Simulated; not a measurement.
# GaIr: response to strain, part 2 of 2

Aim: deform GaIr (equal xy, yz and zx engineering shear strains of -2 %) and compute stress, forces and field gradients with LAPW, PAW and all-electron datasets made for the crystal.

DFT PBEsol; a database cell (COD). «Crystal datasets» are all-electron PAW datasets made for this crystal.

### 5 All-electron PAW on datasets made for the crystal

input.yaml

```yaml
crystal:
  lattice:
    - [3.004, -0.03004, -0.03004]
    - [-0.03004, 3.004, -0.03004]
    - [-0.03004, -0.03004, 3.004]
  atoms:
    - { symbol: Ga, position: [0.0, 0.0, 0.0] }
    - { symbol: Ir, position: [0.5, 0.5, 0.5] }
kpoints:
  mp_grid: { grid: [12, 12, 12] }
scf:
  occupations: { method: fermi_dirac, width: 0.05 }
hamiltonian:
  xc: pbesol
  pseudopotentials: { kind: all_electron, datasets: crystal }
output:
  forces: true
  stress: true
  eigenvalues: true
  efg: { contact_densities: true }
```

Launch:

```bash
$ dft run input.yaml --threads 1 --pin off --max-ram 3072MiB --backend cpu --events-out ev --progress --plain --runs-dir out
```

Output:

```text
hamiltonian.pseudopotentials.datasets: crystal makes datasets for this crystal and solves the spheres of its atoms anew in each pass: cutoff 320.0 eV, the density's 1280.0 eV; for an error of 0.50 meV an atom under PBE, 1.0 meV for the cell; an energy difference from a run of another recipe may be off by several times the error for the cell, under r2SCAN by more, where some 0.1 meV an atom stays at smaller errors; Ga in spheres of 1.244 Å, 21 of its electrons in bands; Ir in spheres of 1.302 Å, 17 of its electrons in bands, 14 on its site; only band paths and densities of states list, in semicore columns, the levels of the semicore shells that are solved separately: 4f of Ir
band count auto-derived: 24 (N_el = 38.0; filled up to band 19; 23 by the electrons, moments and atoms)
Ir: output.efg is read without spin–orbit coupling, which moves field gradients at and beside such atoms by some per cent and up to a factor of two; PAW files take it under magnetization.noncollinear and magnetization.spin_orbit
Engine: dft
Pseudopotentials: kind: all_electron
Pseudopotential: Ga, paw, valence charge 21, recommended cutoff 320 eV (normal), Koelling and Harmon's equation, gaussian nucleus
Pseudopotential: Ir, paw, valence charge 31, recommended cutoff 320 eV (normal), Koelling and Harmon's equation, gaussian nucleus
Functional definition: PBEsol
  exchange = pbesol_x
  correlation = pbesol_c
Crystal: 2 atoms, lattice volume = 27.100 Å³
Basis set: ecut = 320 eV, 359 PW (Γ), exchange–correlation on 36×36×36 points (8 copies of the dense FFT grid, shifted against one another)
Bands: 24, of which v1, the nominal top of the filled ones, is band 19 counted from 1 (18 counted from 0)
Symmetry: 12 space group operations
Space group: R-3m (ITA 166), of the structure as read, at distance tolerance 3.0e-5 Å
k-points: 189 of 1728
Non-local potential: Ga, projectors of the file, l = 0: 3, l = 1: 3, l = 2: 2
Non-local potential: Ir, projectors of the file, l = 0: 2, l = 1: 2, l = 2: 2
PAW form: soft (Blöchl's): semilocal exchange-correlation on the pseudo side does not see the compensation charge
PAW one-centre angular grid: Ga, 590 points (default); XC on its mesh's 1883 points in the sphere
PAW one-centre angular grid: Ir, 590 points (default); XC on its mesh's 1799 points in the sphere
Initial density: superposition of atomic densities (neutral atoms: chi_scale 0, normalization atom)
Initial wavefunctions: pseudopotential atomic-orbital guess
Functional: x = pbesol(κ = 0.804, μ = 0.12345679012345678), c = pbesol(β = 0.046)
iter 1 solved again at ethr=6.22e-3 eV; its pass at ethr=1.00e-1 eV (dr2=2.36e0 eV) is discarded
SCF iter   1: F=—  HF=-537751.074953 eV  |F-HF|=—  |Δ(HF+E_count)|=         —  Δρ=9.26e-2  dr2=2.44e0  ethr=6.22e-3  ⟨swp⟩=2.2  Hψ=21543  notcnv=0
preconditioner: auto → none  [metal: Δε(μ)=0.040 eV  Ē_g=15.519 eV  σ=0.050 eV  W_gap=0.20  n_scr=6 (ndim 8)  ℏωp=33.5 eV  f_vac=0.000  D(μ)=0.47/eV (n_scr^D=0)  sad-step TF]
SCF iter   2: F=—  HF=-537750.685860 eV  |F-HF|=—  |Δ(HF+E_count)|=   3.89e-1  Δρ=4.64e-2  dr2=5.85e-1  ethr=6.22e-3  ⟨swp⟩=2.0  Hψ=9072  notcnv=0
SCF iter   3: F=—  HF=-537750.535041 eV  |F-HF|=—  |Δ(HF+E_count)|=   1.51e-1  Δρ=1.53e-2  dr2=6.79e-2  ethr=1.54e-3  ⟨swp⟩=3.0  Hψ=10720  notcnv=0  defer=2
iter 4 solved again at ethr=1.36e-5 eV; its pass at ethr=1.79e-4 eV (dr2=5.16e-3 eV) is discarded
SCF iter   4: F=—  HF=-537750.560786 eV  |F-HF|=—  |Δ(HF+E_count)|=   2.57e-2  Δρ=4.33e-3  dr2=5.17e-3  ethr=1.36e-5  ⟨swp⟩=2.0  Hψ=19722  notcnv=0
SCF iter   5: F=—  HF=-537750.557019 eV  |F-HF|=—  |Δ(HF+E_count)|=   3.77e-3  Δρ=2.70e-3  dr2=3.20e-3  ethr=1.36e-5  ⟨swp⟩=3.0  Hψ=11927  notcnv=0
SCF iter   6: F=—  HF=-537750.556047 eV  |F-HF|=—  |Δ(HF+E_count)|=   9.72e-4  Δρ=1.21e-3  dr2=3.69e-4  ethr=8.43e-6  ⟨swp⟩=3.0  Hψ=10680  notcnv=0
SCF iter   7: F=—  HF=-537750.555841 eV  |F-HF|=—  |Δ(HF+E_count)|=   2.07e-4  Δρ=3.01e-4  dr2=1.43e-5  ethr=9.72e-7  ⟨swp⟩=3.0  Hψ=10254  notcnv=0
SCF iter   8: F=—  HF=-537750.555800 eV  |F-HF|=—  |Δ(HF+E_count)|=   4.06e-5  Δρ=3.03e-4  dr2=2.94e-5  ethr=3.77e-8  ⟨swp⟩=3.0  Hψ=11070  notcnv=0
SCF iter   9: F=—  HF=-537750.555768 eV  |F-HF|=—  |Δ(HF+E_count)|=   3.25e-5  Δρ=2.33e-5  dr2=1.25e-7  ethr=3.77e-8  ⟨swp⟩=3.0  Hψ=9955  notcnv=0
SCF iter  10: F=—  HF=-537750.555831 eV  |F-HF|=—  |Δ(HF+E_count)|=   6.29e-5  Δρ=3.58e-5  dr2=4.37e-8  ethr=3.29e-10  ⟨swp⟩=4.0  Hψ=12493  notcnv=0
SCF iter  11: F=—  HF=-537750.555831 eV  |F-HF|=—  |Δ(HF+E_count)|=   4.95e-7  Δρ=9.40e-5  dr2=2.94e-6  ethr=1.15e-10  ⟨swp⟩=4.0  Hψ=12288  notcnv=0
SCF iter  12: F=-537750.555831 eV  HF=-537750.555831 eV  |F-HF|=4.69e-8  |Δ(HF+E_count)|=   3.76e-7  Δρ=8.99e-6  dr2=2.17e-8  ethr=1.15e-10  ⟨swp⟩=4.0  Hψ=12281  notcnv=0
SCF 1 converged in 12 iterations: F = -537750.555834 eV  dr2 = 2.17e-8
  Residual-converged pass: ⟨swp⟩=3.0  Hψ=7514  notcnv=0  max |occ|·‖R‖ = 5.2e-6 eV (tolerance 5.3e-6 eV)  dr2=2.21e-8  dr2_onsite=4.00e-8  max |Δocc| = 8.9e-11
SCF converged after 12 iterations
Free energy (F): -537750.555834 eV
Harris-Foulkes:  -537750.555834 eV  (|F-HF|=4.69e-8)
Internal energy: -537750.551064 eV  (E = F + TS)
E sigma→0 (E₀):  -537750.553449 eV
Entropy (-TS):   -0.004770 eV (-2.385 meV/atom)
Past the cutoff: the bands carry plane waves up to 1.75 times it, of which those up to 1.5 times it add -0.000229 eV an atom, each by itself; the spheres take 0.000276 eV an atom off the energy for waves past 1.75 times it
By the cutoff:   a pressure is off by up to 0.008 GPa (1.2 times the spheres' own share and the shells' term, over an atom's volume, and 0.004 GPa: a bound that held against runs at twice the plane waves)
Past the cutoffs: a stress includes 0.0017 GPa for waves and charges beyond them, in addition to the slope of what the spheres take
In the spheres:  the bands' charges fall short by 8.4e-7 e at most (sound up to 1e-3), those of shells solved beside the bands by 1.3e-8 e (sound up to 5e-4)
Fermi energy:    25.665976 eV
--- Per-component energies (eV) ---
  The terms above E_closure are by the made datasets' own strengths, without shells solved beside the bands.
--- Forces (eV/Å), atoms counted from 1 ---
  atom   1  Ga     0.00000000     0.00000000     0.00000000
  atom   2  Ir     0.00000000    -0.00000000    -0.00000000
  max |Σ_I F_I| component: 2.52e-29 eV/Å
--- Stress (GPa, compression-positive) ---
        4.416080       1.882068       1.882068
        1.882068       4.416080       1.882068
        1.882068       1.882068       4.416080
  P = ⅓ Tr σ = 4.4161 GPa (44.161 kbar)
  It holds what live shells' own plane waves past their cutoff add
--- PAW observables at the nuclei: V_zz in 10²¹ V/m², potentials from the cell's mean, atoms counted from 1 ---
  atom   1  Ga V_zz =    -2.080726   η = 0.0000   by run symmetry: allowed
            electrostatic potential = -4144.788761 V   contact ρ = 187106.251738 e/Å³
  atom   2  Ir V_zz =    -1.618589   η = 0.0000   by run symmetry: allowed
            electrostatic potential = -15789.284739 V   contact ρ = 11145612.090734 e/Å³
--- Band table (eV; the first three rows and the last of 189) ---
  k-point 0: bands = ["-118.2274", "-69.1381", "-69.1381", "-69.1263", "-66.9494", "-23.8090", "-23.7818", "-23.7818", "10.0218", "10.0218", "10.2736", "10.2987", "10.2987", "12.5691", "20.3536", "20.3536", "24.0882", "24.1795", "24.1795", "29.3611", "29.4546"]
  k-point 1: bands = ["-118.2274", "-69.1381", "-69.1381", "-69.1263", "-66.9491", "-23.8129", "-23.7874", "-23.7809", "10.0266", "10.0391", "10.2727", "10.2949", "10.2989", "12.7105", "20.3739", "20.3906", "23.8729", "23.9578", "24.1596", "28.6731", "29.7781"]
  k-point 2: bands = ["-118.2274", "-69.1384", "-69.1380", "-69.1264", "-66.9480", "-23.8338", "-23.7927", "-23.7787", "10.0399", "10.0857", "10.2682", "10.2846", "10.3017", "13.1287", "20.4268", "20.4303", "23.3354", "23.4472", "24.1631", "27.2775", "30.7242"]
  k-point 188: bands = ["-118.2272", "-69.1396", "-69.1396", "-69.1277", "-66.9337", "-23.9237", "-23.9059", "-23.9059", "10.1345", "10.1345", "10.1389", "10.4565", "10.4565", "18.7896", "18.7896", "18.8523", "23.9174", "25.5533", "25.5533", "28.9301", "28.9301"]
```

Wall time 54 s (1 thread of Arm Neoverse V2, shared host); peak memory 1.1 GiB.

This run gives: pressure 4.42 GPa; no gap; Vzz Ga1 -2.08 (η = 0.00), Ir2 -1.62 (η = 0.00) (10²¹ V/m²).

### 6 Stress and forces compared

Stress (GPa, compression positive):

```tsv
method	xx	yy	zz	yz	xz	xy
LAPW	4.41	4.41	4.41	1.88	1.88	1.88
PAW	4.36	4.36	4.36	1.88	1.88	1.88
crystal datasets	4.42	4.42	4.42	1.88	1.88	1.88
```

| method | pressure (GPa) | Vzz Ga1 (10²¹ V/m²) | Vzz Ir2 (10²¹ V/m²) | SCF cycles, all passes |
| --- | --- | --- | --- | --- |
| LAPW | 4.41 | – | – | 10 |
| PAW | 4.36 | -2.09 | -1.66 | 6 |
| crystal datasets | 4.42 | -2.08 | -1.62 | 12 |

### 7 Results

This closing draws on all 2 parts.

```
                                 quantity                                           value
                                 pressure  LAPW 4.41, PAW 4.36, crystal datasets 4.42 GPa
largest shear or deviatoric stress (LAPW)                                        1.88 GPa
```

The largest part of the stress beyond the pressure is 1.88 GPa in size; the atoms are carried along and not relaxed. No run of the undeformed cell stands beside it, so the pressure holds what the given cell had before the change. PAW: stress within 0.05 GPa of LAPW. Crystal datasets: stress within 0.01 GPa of LAPW. Spin-orbit coupling is left out, though the cell holds Ir; in elements this heavy it can shift bands and gaps by tenths of an eV.
